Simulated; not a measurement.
# NaCl: stress in a strained cell

NaCl is deformed so: z strained by +3 % at fixed volume. What stress and forces result, by LAPW, PAW and all-electron datasets made for the crystal?

Method: DFT PBE, scalar-relativistic.

## 1. The starting structure

The structure is cubic, space group Pm-3m (No. 221). Conventional cell: a = 2.860 Å, b = 2.860 Å, c = 2.860 Å, α = 90.00°, β = 90.00°, γ = 90.00°. Na (site symmetry m-3m) has 8 Cl at 2.48 Å as nearest neighbours. Cl (site symmetry m-3m) is surrounded by 8 Na at 2.48 Å.

Structure file:

```
Na Cl
1.0
     2.86000    0.00000    0.00000
     0.00000    2.86000    0.00000
     0.00000    0.00000    2.86000
Na Cl
1 1
Direct
  0.00000 0.00000 0.00000
  0.50000 0.50000 0.50000
```

Atoms are numbered in the order of the input: Na1, Cl2.

## 2. The deformed structure

Space group Pm-3m before, P4/mmm after.

## 3. LAPW, all electrons

input.yaml

```yaml
crystal:
  lattice:
    - [2.8180417356, 0.0, 0.0]
    - [0.0, 2.8180417356, 0.0]
    - [0.0, 0.0, 2.9458]
  atoms:
    - { symbol: Na, position: [0.0, 0.0, 0.0] }
    - { symbol: Cl, position: [0.5, 0.5, 0.5] }
kpoints:
  mp_grid: { grid: [8, 8, 8] }
scf:
  occupations: { method: fermi_dirac, width: 0.02 }
hamiltonian:
  xc: pbe
  pseudopotentials: { kind: all_electron, lapw: { basis_error: 0.00025 } }
output:
  forces: true
  stress: true
  eigenvalues: true
```

Standard output, cut to the lines that bear on the results:

```text
LAPW: plane waves up to 8.182 Å⁻¹, error target 2.5e-4 eV per atom; small_component_spin mean_spin; Na in spheres of 1.261 Å, 9 of its electrons in bands, Dirac shells []; Cl in spheres of 1.217 Å, 15 of its electrons in bands, Dirac shells []
[...]
Pseudopotentials: kind: all_electron
Pseudopotential: Na, LAPW, valence charge 9, Koelling and Harmon's equation, gaussian nucleus
Pseudopotential: Cl, LAPW, valence charge 15, Koelling and Harmon's equation, gaussian nucleus
Functional definition: PBE
[...]
Crystal: 2 atoms, lattice volume = 23.394 Å³
Basis set: ecut = 255.07541297810775 eV, 219 PW (Γ), exchange–correlation at level 2
Bands: 16, of which v1, the nominal top of the filled ones, is band 12 counted from 1 (11 counted from 0)
Symmetry: 16 space group operations
Space group: P4/mmm (ITA 123), of the structure as read, at distance tolerance 2.9e-5 Å
k-points: 75 of 512
[...]
SCF iter   1: F=—  HF=-16979.454794 eV  |F-HF|=—  |Δ(HF+E_count)|=         —  Δρ=3.73e-2  dr2=4.77e-1  ethr=1.99e-3  ⟨swp⟩=2.0  Hψ=8205  notcnv=0
[...]
the basis was enlarged: its passes take 2.3 MiB over the memory plan, 1 of 1 planned eigensolver slots
[...]
SCF iter   6: F=-16979.151997 eV  HF=-16979.151997 eV  |F-HF|=1.26e-7  |Δ(HF+E_count)|=   6.95e-7  Δρ=1.77e-5  dr2=3.72e-8  ethr=5.93e-9  ⟨swp⟩=3.0  Hψ=3740  notcnv=0
[...]
SCF converged after 6 iterations
Free energy (F): -16979.151997 eV
[...]
E sigma→0 (E₀):  -16979.151997 eV
Fermi energy:    12.972587 eV
[...]
--- Forces (eV/Å), atoms counted from 1 ---
  atom   1  Na    -0.00000000     0.00000000     0.00000000
  atom   2  Cl     0.00000000    -0.00000000     0.00000000
[...]
--- Stress (GPa, compression-positive) ---
       68.798018       0.000000       0.000000
        0.000000      68.798018       0.000000
        0.000000       0.000000      57.704768
  P = ⅓ Tr σ = 65.1003 GPa (651.003 kbar)
--- Band table (eV; the first three rows and the last of 75) ---
  k-point 0: bands = ["-234.2790", "-173.1701", "-173.1549", "-173.1549", "-40.2218", "-12.0897", "-12.0571", "-12.0571", "-6.2652", "8.9273", "9.7042", "9.7042", "16.8466", "17.5452", "18.3168", "27.4951"]
[...]
```

Run time: 8.8 s. Hardware: 1 thread, shared host.

This run gives: pressure 65.10 GPa; gap on the k mesh 4.15 eV.

## 4. PAW with frozen cores

Changes to input.yaml since step 3:

```diff
@@ -14,3 +14,3 @@
   xc: pbe
-  pseudopotentials: { kind: all_electron, lapw: { basis_error: 0.00025 } }
+  pseudopotentials: { kind: paw }
 output:
@@ -19 +19,2 @@
   eigenvalues: true
+  efg: { contact_densities: true }
```

Standard output, cut to the lines that bear on the results:

```text
[...]
Pseudopotentials: kind: paw
Pseudopotential: Na, paw, valence charge 9, recommended cutoff 420 eV (normal)
Pseudopotential: Cl, paw, valence charge 7, recommended cutoff 420 eV (normal)
[... 1 set-up line as earlier in the session ...]
[...]
Crystal: 2 atoms, lattice volume = 23.394 Å³
Basis set: ecut = 420 eV, 461 PW (Γ), exchange–correlation on 40×40×40 points (8 copies of the dense FFT grid, shifted against one another)
Bands: 12, of which v1, the nominal top of the filled ones, is band 8 counted from 1 (7 counted from 0)
[... 2 set-up lines as earlier in the session ...]
k-points: 75 of 512
[...]
SCF iter   1: F=—  HF=-2566.961487 eV  |F-HF|=—  |Δ(HF+E_count)|=         —  Δρ=1.29e-3  dr2=1.98e-4  ethr=1.77e-3  ⟨swp⟩=7.0  Hψ=5719  notcnv=0
[...]
Fermi energy:    12.603243 eV
[...]
--- Forces (eV/Å), atoms counted from 1 ---
  atom   1  Na    -0.00000000    -0.00000000     0.00000000
  atom   2  Cl     0.00000000     0.00000000     0.00000000
[...]
--- Stress (GPa, compression-positive) ---
       68.777477       0.000000       0.000000
        0.000000      68.777477       0.000000
        0.000000       0.000000      57.685476
  P = ⅓ Tr σ = 65.0801 GPa (650.801 kbar)
--- PAW observables at the nuclei: V_zz in 10²¹ V/m², potentials from the cell's mean, atoms counted from 1 ---
  atom   1  Na V_zz =    -0.271611   η = 0.0000   by run symmetry: allowed
            electrostatic potential = -983.176181 V   contact ρ = 5905.645707 e/Å³
  atom   2  Cl V_zz =    +2.508463   η = 0.0000   by run symmetry: allowed
            electrostatic potential = -1780.965571 V   contact ρ = 24092.585832 e/Å³
--- Band table (eV; the first three rows and the last of 75) ---
  k-point 0: bands = ["-40.5718", "-12.4367", "-12.4046", "-12.4046", "-6.6321", "8.5576", "9.3346", "9.3346", "16.4766", "17.1736", "17.9514", "27.1196"]
[...]
```

Run time: 2.9 s. Hardware: 1 thread, shared host.

Result: pressure 65.08 GPa; gap on the k mesh 4.15 eV; Vzz Na1 -0.27 (η = 0.00), Cl2 2.51 (η = 0.00) (10²¹ V/m²).

## 5. All-electron PAW on datasets made for the crystal

Changes to input.yaml since step 4:

```diff
@@ -14,3 +14,3 @@
   xc: pbe
-  pseudopotentials: { kind: paw }
+  pseudopotentials: { kind: all_electron, datasets: crystal }
 output:
```

Standard output, cut to the lines that bear on the results:

```text
[...]
[... 1 set-up line as earlier in the session ...]
Pseudopotential: Na, paw, valence charge 9, recommended cutoff 280 eV (normal), Koelling and Harmon's equation, gaussian nucleus
Pseudopotential: Cl, paw, valence charge 7, recommended cutoff 280 eV (normal), Koelling and Harmon's equation, gaussian nucleus
[... 1 set-up line as earlier in the session ...]
[...]
Crystal: 2 atoms, lattice volume = 23.394 Å³
Basis set: ecut = 280 eV, 253 PW (Γ), exchange–correlation on 32×32×36 points (8 copies of the dense FFT grid, shifted against one another)
Bands: 12, of which v1, the nominal top of the filled ones, is band 8 counted from 1 (7 counted from 0)
[... 2 set-up lines as earlier in the session ...]
k-points: 75 of 512
[...]
--- Forces (eV/Å), atoms counted from 1 ---
  atom   1  Na     0.00000000     0.00000000     0.00000000
  atom   2  Cl     0.00000000     0.00000000     0.00000000
[...]
--- Stress (GPa, compression-positive) ---
       68.800830       0.000000       0.000000
        0.000000      68.800830       0.000000
        0.000000       0.000000      57.707268
  P = ⅓ Tr σ = 65.1030 GPa (651.030 kbar)
--- PAW observables at the nuclei: V_zz in 10²¹ V/m², potentials from the cell's mean, atoms counted from 1 ---
  atom   1  Na V_zz =    -0.282830   η = 0.0000   by run symmetry: allowed
            electrostatic potential = -983.035101 V   contact ρ = 5908.463763 e/Å³
  atom   2  Cl V_zz =    +2.468205   η = 0.0000   by run symmetry: allowed
            electrostatic potential = -1780.630271 V   contact ρ = 24117.449305 e/Å³
--- Band table (eV; the first three rows and the last of 75) ---
  k-point 0: bands = ["-40.2216", "-12.0897", "-12.0570", "-12.0570", "-6.2651", "8.9274", "9.7043", "9.7043", "16.8470", "17.5454"]
[...]
```

Wall time 6.4 s (1 thread, shared host).

This run gives: pressure 65.10 GPa; gap on the k mesh 4.15 eV; Vzz Na1 -0.28 (η = 0.00), Cl2 2.47 (η = 0.00) (10²¹ V/m²).

## 6. Stress and forces compared

Stress (GPa, compression positive):

```csv
method,xx,yy,zz,yz,xz,xy
LAPW,68.80,68.80,57.70,0.00,0.00,0.00
PAW,68.78,68.78,57.69,0.00,0.00,0.00
crystal datasets,68.80,68.80,57.71,0.00,0.00,0.00
```

| method | pressure (GPa) | gap on the k mesh (eV) | Vzz Na1 (10²¹ V/m²) | Vzz Cl2 (10²¹ V/m²) | SCF cycles, all passes | time |
| --- | --- | --- | --- | --- | --- | --- |
| LAPW | 65.10 | 4.15 | – | – | 6 | 8.8 s |
| PAW | 65.08 | 4.15 | -0.27 | 2.51 | 6 | 2.9 s |
| crystal datasets | 65.10 | 4.15 | -0.28 | 2.47 | 8 | 6.4 s |

## 7. Outcome

| quantity | value |
| --- | --- |
| pressure | LAPW 65.10, PAW 65.08, crystal datasets 65.10 GPa |
| largest shear or deviatoric stress (LAPW) | 7.40 GPa |

In words: The largest part of the stress beyond the pressure is 7.40 GPa in size, in the zz component; the atoms are carried along and not relaxed. No run of the undeformed cell stands beside it, so the pressure holds what the given cell had before the change. PAW: stress within 0.02 GPa of LAPW. Crystal datasets: stress within 0.01 GPa of LAPW.
